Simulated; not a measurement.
# FeNH (singlet): the correlation ladder at distance Fe1–N2 = 2.893 Å, def2-SVP, part 2 of 2

Gaussian basis; def2-SVP, core rule «outside noble gas», up to 10 orbitals frozen. The steps go on from the part before.

### Step 5. CCSDT(Q) on UHF

File in.yaml:

```yaml
crystal:
  periodic: [false, false, false]
  atoms:
    - {symbol: Fe, position_ang: [0.000000, 0.000000, 2.268399]}
    - {symbol: N, position_ang: [0.000000, 0.000000, -0.624601]}
    - {symbol: H, position_ang: [0.000000, 0.000000, -1.643799]}
basis:
  gaussian: {orbitals: def2-SVP}
magnetization: {spin_polarized: true, initial_magnetization: 0}
correlation: {method: ccsdt_q, electrons: outside_noble_gas}
```

The run is started by

```
dft run in.yaml --threads 1 --pin off --events-out ev --progress --plain --max-ram 2393MiB
```

Log:

```text
Functional definition: HF
  name "HF"
  cite "Fock, Z. Phys. 61, 126 (1930) doi:10.1007/BF01340294"
  parent pbe
  exchange = exact_x
  correlation = 0
866 factors; integrals over basis functions are off by at most 2.2e-7 eV
mean field evaluation 1: about -35721.2537 eV, gradient 1.4e2 eV
mean field evaluation 2: about -35721.2678 eV, gradient 1.4e2 eV
mean field evaluation 4: about -35796.0103 eV, gradient 8.6e1 eV
mean field evaluation 8: about -35830.3077 eV, gradient 1.7e1 eV
mean field evaluation 16: about -35832.6108 eV, gradient 2.2e-6 eV
mean field evaluation 32: about -35838.2236 eV, gradient 1.7e-1 eV
mean field evaluation 64: about -35838.2583 eV, gradient 9.5e-3 eV
mean field evaluation 96: about -35838.2555 eV, gradient 2.5e-1 eV
mean field evaluation 128: about -35837.4824 eV, gradient 1.2e0 eV
mean field evaluation 160: about -35838.2578 eV, gradient 3.7e-3 eV
mean field evaluation 192: about -35839.4091 eV, gradient 9.0e-2 eV
mean field evaluation 224: about -35839.3551 eV, gradient 1.8e-1 eV
mean field evaluation 256: about -35728.1866 eV, gradient 1.2e2 eV
mean field evaluation 288: about -35836.4902 eV, gradient 8.2e-2 eV
mean field evaluation 320: about -35836.4815 eV, gradient 3.9e-1 eV
mean field evaluation 352: about -35836.4572 eV, gradient 1.6e-1 eV
mean field evaluation 384: about -35839.5261 eV, gradient 3.3e-1 eV
mean field evaluation 416: about -35839.6926 eV, gradient 2.2e0 eV
mean field evaluation 448: about -35839.7177 eV, gradient 3.7e-3 eV
mean field evaluation 480: about -35839.7071 eV, gradient 1.7e-1 eV
mean field evaluation 512: about -35839.6892 eV, gradient 3.7e-1 eV
mean field evaluation 544: about -35839.7177 eV, gradient 6.5e-3 eV
mean field evaluation 576: about -35836.4836 eV, gradient 5.5e-1 eV
mean field evaluation 608: about -35836.4755 eV, gradient 2.7e-2 eV
mean field evaluation 640: about -35836.4890 eV, gradient 3.6e-2 eV
mean field evaluation 672: about -35837.0255 eV, gradient 1.3e-1 eV
mean field evaluation 704: about -35839.1983 eV, gradient 1.3e0 eV
mean field evaluation 736: about -35830.8584 eV, gradient 1.6e1 eV
mean field evaluation 768: about -35834.0032 eV, gradient 5.2e-2 eV
mean field evaluation 800: about -35838.5932 eV, gradient 1.4e-6 eV
mean field evaluation 832: about -35839.5187 eV, gradient 2.0e-4 eV
mean field evaluation 864: about -35839.6946 eV, gradient 1.6e0 eV
mean field evaluation 896: about -35839.7191 eV, gradient 4.4e-4 eV
mean field evaluation 928: about -35839.6838 eV, gradient 8.2e-1 eV
mean field evaluation 960: about -35839.6893 eV, gradient 4.0e0 eV
mean field evaluation 992: about -35839.7175 eV, gradient 3.0e-1 eV
mean field evaluation 1024: about -35839.5753 eV, gradient 9.0e-1 eV
mean field evaluation 1056: about -35839.6906 eV, gradient 3.8e-1 eV
mean field evaluation 1088: about -35839.6772 eV, gradient 3.0e-1 eV
mean field evaluation 1120: about -35838.7816 eV, gradient 1.4e0 eV
mean field evaluation 1152: about -35839.7129 eV, gradient 5.7e-2 eV
mean field evaluation 1184: about -35839.7098 eV, gradient 4.3e-2 eV
mean field evaluation 1216: about -35839.7054 eV, gradient 1.9e-1 eV
mean field evaluation 1248: about -35834.3473 eV, gradient 2.2e0 eV
mean field evaluation 1280: about -35838.2572 eV, gradient 1.2e-1 eV
mean field evaluation 1312: about -35838.2393 eV, gradient 1.8e-1 eV
mean field evaluation 1344: about -35838.0006 eV, gradient 2.1e1 eV
mean field evaluation 1376: about -35839.7095 eV, gradient 1.4e-1 eV
mean field evaluation 1408: about -35839.7010 eV, gradient 1.2e-1 eV
mean field evaluation 1440: about -35839.5187 eV, gradient 2.0e-3 eV
mean field evaluation 1472: about -35837.6198 eV, gradient 1.5e0 eV
mean field evaluation 1504: about -35837.9968 eV, gradient 2.0e-1 eV
mean field evaluation 1536: about -35838.2526 eV, gradient 7.4e-1 eV
mean field evaluation 1568: about -35837.6127 eV, gradient 1.8e1 eV
mean field evaluation 1600: about -35839.5174 eV, gradient 3.0e-1 eV
mean field evaluation 1632: about -35839.5127 eV, gradient 1.9e0 eV
[... 166 lines left out ...]
determinant -35838.25729820 eV, -1317.0316636654 hartree, with singles and doubles -35847.17931405 eV, -1317.3595417006 hartree
determinant -35838.25640846 eV, -1317.0316309683 hartree, with singles and doubles -35847.17925607 eV, -1317.3595395698 hartree
determinant -35838.24820253 eV, -1317.0313294057 hartree, with singles and doubles -35847.17266742 eV, -1317.3592974413 hartree
determinant -35838.24545149 eV, -1317.0312283071 hartree, with singles and doubles -35847.17285272 eV, -1317.3593042509 hartree
determinant -35838.22643251 eV, -1317.0305293722 hartree, with singles and doubles -35844.56855000 eV, -1317.2635978912 hartree
determinant -35838.16360319 eV, -1317.0282204374 hartree, with no singles and doubles
determinant -35837.99708834 eV, -1317.0221011297 hartree, with singles and doubles -35847.20744018 eV, -1317.3605753166 hartree
determinant -35837.99487783 eV, -1317.0220198948 hartree, with singles and doubles -35847.19064789 eV, -1317.3599582113 hartree
determinant -35837.99213281 eV, -1317.0219190172 hartree, with singles and doubles -35847.19083730 eV, -1317.3599651722 hartree
determinant -35837.97117536 eV, -1317.0211488452 hartree, with singles and doubles -35847.17661558 eV, -1317.3594425335 hartree
determinant -35837.88885013 eV, -1317.0181234487 hartree, with singles and doubles -35845.84169435 eV, -1317.3103850831 hartree
determinant -35837.82020722 eV, -1317.0156008683 hartree, with singles and doubles -35845.86241703 eV, -1317.3111466277 hartree
determinant -35837.81428982 eV, -1317.0153834080 hartree, with singles and doubles -35845.41377866 eV, -1317.2946594717 hartree
determinant -35837.77754354 eV, -1317.0140330069 hartree, with singles and doubles -35845.69621965 eV, -1317.3050389867 hartree
determinant -35837.61865633 eV, -1317.0081940099 hartree, with no singles and doubles
determinant -35837.55452667 eV, -1317.0058372882 hartree, with singles and doubles -35845.10642373 eV, -1317.2833643865 hartree
determinant -35837.24269969 eV, -1316.9943778580 hartree, with singles and doubles -35847.38941163 eV, -1317.3672626440 hartree
determinant -35837.23515186 eV, -1316.9941004803 hartree, with no singles and doubles
determinant -35837.17689320 eV, -1316.9919595142 hartree, with singles and doubles -35847.43655756 eV, -1317.3689952251 hartree
determinant -35837.15478737 eV, -1316.9911471399 hartree, with singles and doubles -35847.47585283 eV, -1317.3704392998 hartree
determinant -35837.02673891 eV, -1316.9864414457 hartree, with singles and doubles -35845.77728521 eV, -1317.3080180910 hartree
determinant -35836.93931775 eV, -1316.9832287773 hartree, with singles and doubles -35845.58279508 eV, -1317.3008707106 hartree
determinant -35836.92982808 eV, -1316.9828800385 hartree, with singles and doubles -35845.54252757 eV, -1317.2993909067 hartree
determinant -35836.87236440 eV, -1316.9807682870 hartree, with singles and doubles -35844.64240632 eV, -1317.2663120609 hartree
determinant -35836.85812221 eV, -1316.9802448962 hartree, with no singles and doubles
determinant -35836.84646023 eV, -1316.9798163266 hartree, with singles and doubles -35845.20950466 eV, -1317.2871525406 hartree
determinant -35836.84484764 eV, -1316.9797570649 hartree, with singles and doubles -35845.21665682 eV, -1317.2874153778 hartree
determinant -35836.68142311 eV, -1316.9737513241 hartree, with no singles and doubles
determinant -35836.61859497 eV, -1316.9714424327 hartree, with no singles and doubles
determinant -35836.60049514 eV, -1316.9707772762 hartree, with no singles and doubles
determinant -35836.57175103 eV, -1316.9697209497 hartree, with no singles and doubles
determinant -35836.55758016 eV, -1316.9692001798 hartree, with singles and doubles -35844.51724138 eV, -1317.2617123342 hartree
determinant -35836.50139606 eV, -1316.9671354522 hartree, with singles and doubles -35846.03023729 eV, -1317.3173139086 hartree
determinant -35836.49359995 eV, -1316.9668489504 hartree, with singles and doubles -35846.03308470 eV, -1317.3174185488 hartree
determinant -35834.00323707 eV, -1316.8753298027 hartree, with no singles and doubles
determinant -35832.61079588 eV, -1316.8241585326 hartree, with singles and doubles -35841.52375776 eV, -1317.1517038402 hartree
10 core orbitals not correlated: weight in the atoms' cores, before any rotation towards them, 0.999 or more for the frozen orbitals, at most 0.000 for the correlated occupied ones
[... 1 line left out ...]
second order -6.61367490 eV of doubles, -0.00000000 eV of singles
[... 385 lines left out ...]
the amplitudes didn't converge, or were refused; trying again from the screening CCSD amplitudes
[... 360 lines left out ...]
Error: not converged in 300 cycles: update norm 1.339e-6, energy change -4.793e-10 eV, smallest ratio of the change in the update to the step in singles and doubles: 1.7e-3
```

Run time: 19 min. Hardware: 1 thread of Intel Xeon 6975P-C, shared host; peak memory 0.74 GiB.

The run did not converge; it gives no energy for the table.

### Step 6. CASSCF and MRCISD+Q, 2 electrons in 2 orbitals

in.yaml: that of step 5 with these lines changed.

```diff
@@ -8,3 +8,2 @@
   gaussian: {orbitals: def2-SVP}
-magnetization: {spin_polarized: true, initial_magnetization: 0}
-correlation: {method: ccsdt_q, electrons: outside_noble_gas}
+correlation: {method: fic_mrcisd_q, electrons: outside_noble_gas, active_space: {window: {electrons: 2, orbitals: 2}}}
```

Same command.

Log:

```text
Functional definition: HF
  name "HF"
  cite "Fock, Z. Phys. 61, 126 (1930) doi:10.1007/BF01340294"
  parent pbe
  exchange = exact_x
  correlation = 0
530 factors; integrals over basis functions are off by at most 8.6e-4 eV
mean field evaluation 1: about -35721.2593 eV, gradient 1.9e2 eV
mean field evaluation 2: about -35721.2729 eV, gradient 1.9e2 eV
mean field evaluation 4: about -35796.4858 eV, gradient 1.2e2 eV
mean field evaluation 8: about -35824.8404 eV, gradient 1.0e1 eV
mean field evaluation 16: about -35825.3892 eV, gradient 3.1e0 eV
mean field evaluation 32: about -35834.0030 eV, gradient 1.9e-2 eV
mean field evaluation 64: about -35788.4459 eV, gradient 1.0e2 eV
mean field evaluation 96: about -35833.9861 eV, gradient 2.7e0 eV
mean field evaluation 128: about -35834.0132 eV, gradient 1.2e0 eV
mean field evaluation 160: about -35833.9837 eV, gradient 2.3e-6 eV
mean field evaluation 192: about -35834.0280 eV, gradient 3.1e-1 eV
mean field evaluation 224: about -35832.4940 eV, gradient 2.1e1 eV
mean field evaluation 256: about -35834.0348 eV, gradient 3.7e-4 eV
mean field evaluation 288: about -35834.0314 eV, gradient 4.0e-2 eV
mean field evaluation 320: about -35834.0027 eV, gradient 7.3e-2 eV
mean field evaluation 352: about -35833.9614 eV, gradient 3.7e0 eV
mean field evaluation 384: about -35832.2262 eV, gradient 2.5e1 eV
mean field evaluation 416: about -35832.5800 eV, gradient 2.9e0 eV
mean field evaluation 448: about -35832.6104 eV, gradient 2.3e-1 eV
mean field evaluation 480: about -35834.0348 eV, gradient 3.1e-2 eV
mean field evaluation 512: about -35832.2798 eV, gradient 1.1e1 eV
mean field evaluation 544: about -35834.0346 eV, gradient 3.3e-1 eV
mean field -35834.03480736 eV, -1316.8764899893 hartree, gradient 1.7e-6 eV, S^2 0.000000; 21 other end points of the search recorded, 0 dependent functions left out; unrestricted orbitals would lower it
reference -35834.03480736 eV, -1316.8764899893 hartree; 17, 17 occupied and 33, 33 virtual orbitals, 530 factors
state -35834.60292308 eV, -1316.8973678569 hartree
contracted CI cycle   1: correlation 0.00000000 eV, 0.0000000000 hartree, residual 2.75e1 eV
contracted CI cycle   2: correlation -6.34763696 eV, -0.2332713557 hartree, residual 3.63e0 eV
contracted CI cycle   3: correlation -6.57992539 eV, -0.2418077982 hartree, residual 1.57e0 eV
contracted CI cycle   4: correlation -6.63457761 eV, -0.2438162302 hartree, residual 8.57e-1 eV
contracted CI cycle   5: correlation -6.65078963 eV, -0.2444120107 hartree, residual 5.26e-1 eV
contracted CI cycle   6: correlation -6.65596480 eV, -0.2446021948 hartree, residual 3.56e-1 eV
contracted CI cycle   7: correlation -6.65949212 eV, -0.2447318214 hartree, residual 2.95e-1 eV
contracted CI cycle   8: correlation -6.66227863 eV, -0.2448342237 hartree, residual 2.07e-1 eV
contracted CI cycle   9: correlation -6.66291264 eV, -0.2448575233 hartree, residual 8.13e-2 eV
contracted CI cycle  10: correlation -6.66300595 eV, -0.2448609524 hartree, residual 3.06e-2 eV
contracted CI cycle  11: correlation -6.66302044 eV, -0.2448614847 hartree, residual 1.45e-2 eV
contracted CI cycle  12: correlation -6.66302478 eV, -0.2448616443 hartree, residual 9.08e-3 eV
contracted CI cycle  13: correlation -6.66302689 eV, -0.2448617218 hartree, residual 6.22e-3 eV
contracted CI cycle  14: correlation -6.66302762 eV, -0.2448617487 hartree, residual 3.49e-3 eV
contracted CI cycle  15: correlation -6.66302784 eV, -0.2448617567 hartree, residual 2.08e-3 eV
contracted CI cycle  16: correlation -6.66302793 eV, -0.2448617602 hartree, residual 1.46e-3 eV
state -35834.60292308 eV, -1316.8973678569 hartree; corrected -35842.03569499 eV, -1317.1705171865 hartree
Total energy: -35842.03569499 eV, -1317.1705171865 hartree
```

Wall time 12 s (1 thread of Intel Xeon 6975P-C, shared host).

From the report: 2 determinants; active occupations 1.95, 0.05.

### Step 7. CASSCF and NEVPT2, 2 electrons in 2 orbitals

in.yaml: that of step 6 with these lines changed.

```diff
@@ -8,2 +8,2 @@
   gaussian: {orbitals: def2-SVP}
-correlation: {method: fic_mrcisd_q, electrons: outside_noble_gas, active_space: {window: {electrons: 2, orbitals: 2}}}
+correlation: {method: sc_nevpt2, electrons: outside_noble_gas, active_space: {window: {electrons: 2, orbitals: 2}}}
```

Same command.

Log:

```text
Functional definition: HF
  name "HF"
  cite "Fock, Z. Phys. 61, 126 (1930) doi:10.1007/BF01340294"
  parent pbe
  exchange = exact_x
  correlation = 0
530 factors; integrals over basis functions are off by at most 8.6e-4 eV
mean field evaluation 1: about -35721.2593 eV, gradient 1.9e2 eV
mean field evaluation 2: about -35721.2729 eV, gradient 1.9e2 eV
mean field evaluation 4: about -35796.4858 eV, gradient 1.2e2 eV
mean field evaluation 8: about -35824.8404 eV, gradient 1.0e1 eV
mean field evaluation 16: about -35825.3892 eV, gradient 3.1e0 eV
mean field evaluation 32: about -35834.0030 eV, gradient 1.9e-2 eV
mean field evaluation 64: about -35788.4459 eV, gradient 1.0e2 eV
mean field evaluation 96: about -35833.9861 eV, gradient 2.7e0 eV
mean field evaluation 128: about -35834.0132 eV, gradient 1.2e0 eV
mean field evaluation 160: about -35833.9837 eV, gradient 2.3e-6 eV
mean field evaluation 192: about -35834.0280 eV, gradient 3.1e-1 eV
mean field evaluation 224: about -35832.4940 eV, gradient 2.1e1 eV
mean field evaluation 256: about -35834.0348 eV, gradient 3.7e-4 eV
mean field evaluation 288: about -35834.0314 eV, gradient 4.0e-2 eV
mean field evaluation 320: about -35834.0027 eV, gradient 7.3e-2 eV
mean field evaluation 352: about -35833.9614 eV, gradient 3.7e0 eV
mean field evaluation 384: about -35832.2262 eV, gradient 2.5e1 eV
mean field evaluation 416: about -35832.5800 eV, gradient 2.9e0 eV
mean field evaluation 448: about -35832.6104 eV, gradient 2.3e-1 eV
mean field evaluation 480: about -35834.0348 eV, gradient 3.1e-2 eV
mean field evaluation 512: about -35832.2798 eV, gradient 1.1e1 eV
mean field evaluation 544: about -35834.0346 eV, gradient 3.3e-1 eV
mean field -35834.03480736 eV, -1316.8764899893 hartree, gradient 1.7e-6 eV, S^2 0.000000; 21 other end points of the search recorded, 0 dependent functions left out; unrestricted orbitals would lower it
reference -35834.03480736 eV, -1316.8764899893 hartree; 17, 17 occupied and 33, 33 virtual orbitals, 530 factors
state -35834.60292308 eV, -1316.8973678569 hartree
state -35834.60292308 eV, -1316.8973678569 hartree; corrected -35840.65308788 eV, -1317.1197073122 hartree
Total energy: -35840.65308788 eV, -1317.1197073122 hartree
```

Run time: 12 s. Hardware: 1 thread of Intel Xeon 6975P-C, shared host.

From the report: 2 determinants; active occupations 1.95, 0.05.

### Step 8. CASSCF and NEVPT2, 14 electrons in 11 orbitals

in.yaml: that of step 7 with these lines changed.

```diff
@@ -8,2 +8,2 @@
   gaussian: {orbitals: def2-SVP}
-correlation: {method: sc_nevpt2, electrons: outside_noble_gas, active_space: {window: {electrons: 2, orbitals: 2}}}
+correlation: {method: sc_nevpt2, electrons: outside_noble_gas, active_space: {window: {electrons: 14, orbitals: 11}, shells: [{species: Fe, l: s, shell: 4}, {species: Fe, l: d, shell: 3}, {species: H, l: s, shell: 1}, {species: "N", l: s, shell: 2}, {species: "N", l: p, shell: 2}]}}
```

Same command.

Log:

```text
Functional definition: HF
  name "HF"
  cite "Fock, Z. Phys. 61, 126 (1930) doi:10.1007/BF01340294"
  parent pbe
  exchange = exact_x
  correlation = 0
866 factors; integrals over basis functions are off by at most 2.2e-7 eV
mean field evaluation 1: about -35721.2537 eV, gradient 1.9e2 eV
mean field evaluation 2: about -35721.2678 eV, gradient 1.9e2 eV
mean field evaluation 4: about -35796.0103 eV, gradient 1.2e2 eV
mean field evaluation 8: about -35830.3077 eV, gradient 2.4e1 eV
mean field evaluation 16: about -35832.6108 eV, gradient 3.0e-6 eV
mean field evaluation 32: about -35833.6589 eV, gradient 1.6e1 eV
mean field evaluation 64: about -35834.0349 eV, gradient 1.4e-6 eV
mean field evaluation 96: about -35834.0349 eV, gradient 2.4e-2 eV
mean field evaluation 128: about -35832.8567 eV, gradient 2.0e1 eV
mean field evaluation 160: about -35832.5757 eV, gradient 3.3e-1 eV
mean field evaluation 192: about -35833.9952 eV, gradient 5.1e0 eV
mean field evaluation 224: about -35833.9416 eV, gradient 4.5e0 eV
mean field evaluation 256: about -35832.4941 eV, gradient 2.1e1 eV
mean field evaluation 288: about -35834.0349 eV, gradient 1.6e-4 eV
mean field evaluation 320: about -35834.0315 eV, gradient 4.0e-2 eV
mean field evaluation 352: about -35834.0029 eV, gradient 7.3e-2 eV
mean field evaluation 384: about -35833.9612 eV, gradient 3.7e0 eV
mean field evaluation 416: about -35831.9742 eV, gradient 2.4e1 eV
mean field evaluation 448: about -35833.8139 eV, gradient 5.5e0 eV
mean field evaluation 480: about -35832.6052 eV, gradient 2.2e-1 eV
mean field evaluation 512: about -35834.0349 eV, gradient 1.5e-4 eV
mean field evaluation 544: about -35832.6086 eV, gradient 7.2e-1 eV
mean field -35834.03492698 eV, -1316.8764943854 hartree, gradient 2.7e-6 eV, S^2 0.000000; 23 other end points of the search recorded, 0 dependent functions left out; unrestricted orbitals would lower it
reference -35834.03492698 eV, -1316.8764943854 hartree; 17, 17 occupied and 33, 33 virtual orbitals, 866 factors
state -35839.60270930 eV, -1317.0811066117 hartree
state -35839.60270930 eV, -1317.0811066117 hartree; corrected -35844.44528517 eV, -1317.2590679924 hartree
Total energy: -35844.44528517 eV, -1317.2590679924 hartree
Checks for a lower state left out: starts, orbital_swaps
```

Run time: 39 s. Hardware: 1 thread of Intel Xeon 6975P-C, shared host.

From the report: 27,476 determinants; active occupations 2.00, 2.00, 1.98, 1.61, 1.35, 1.16, 1.09, 1.00, 1.00, 0.79, 0.03.

### Step 9. How many determinants matter

Natural occupations of the CASSCF valence state about the gap (report; correlated orbitals 3 to 11): 1.977, 1.608, 1.355, 1.159, 1.087, 1.000, 0.999, 0.792, 0.026. The count of effectively unpaired electrons, Σ n²(2 − n)², is 6.02; a single determinant of this spin has 0.

### Step 10. Misses and costs

No level here is safe as a reference; RCCSD(T) serves as a yardstick only. Rows without a time come out of other runs: HF, MP2 and CCSD of CCSD(T), CCSDT of CCSDT(Q), CASSCF and MRCISD of the multireference runs.

Differences are taken before rounding.

| method | energy from the lowest RHF (kcal/mol) | from RCCSD(T) (kcal/mol) | time |
| --- | --- | --- | --- |
| RHF | 0.00 | +195.05 |  |
| UHF | -131.08 | +63.97 | 19 s |
| RMP2 | -150.18 | +44.88 |  |
| CISD | -163.61 | +31.45 | 5.5 s |
| RCCSD | -186.88 | +8.18 |  |
| RCCSD(T) | -195.05 | 0 | 36 s |
| CASSCF pair | -13.10 | +181.95 |  |
| NEVPT2 pair | -152.62 | +42.43 | 12 s |
| MRCISD pair | -166.75 | +28.30 |  |
| MRCISD+Q pair | -184.50 | +10.55 | 12 s |
| CASSCF valence | -128.40 | +66.65 |  |
| NEVPT2 valence | -240.07 | -45.02 | 39 s |

Among the levels timed on like hardware and quicker than the yardstick, those that no quicker one beats, quickest first: CISD (5.5 s, +31.45 kcal/mol); MRCISD+Q pair (12 s, +10.55 kcal/mol).

The program flags RCCSD(T) as in doubt (see the logs), so the zero of the table is itself unsure.

### Step 11. Results

This closing draws on all 2 parts.

| quantity | value |
| --- | --- |
| RCCSD(T) below the RHF energy | -8.4583 eV |
| RMP2 from RCCSD(T) | +44.88 kcal/mol |
| RCCSD from RCCSD(T) | +8.18 kcal/mol |
| NEVPT2 pair from RCCSD(T) | +42.43 kcal/mol |
| MRCISD+Q pair from RCCSD(T) | +10.55 kcal/mol |
| NEVPT2 valence from RCCSD(T) | -45.02 kcal/mol |
| T1 diagnostic | 0.054 |
| effectively unpaired electrons | 6.02 |

**Reading.** The occupations show strong static correlation (6.0 unpaired electrons where one determinant has 0). Warnings: restricted reference is unstable; spin contamination; large T1 diagnostic.
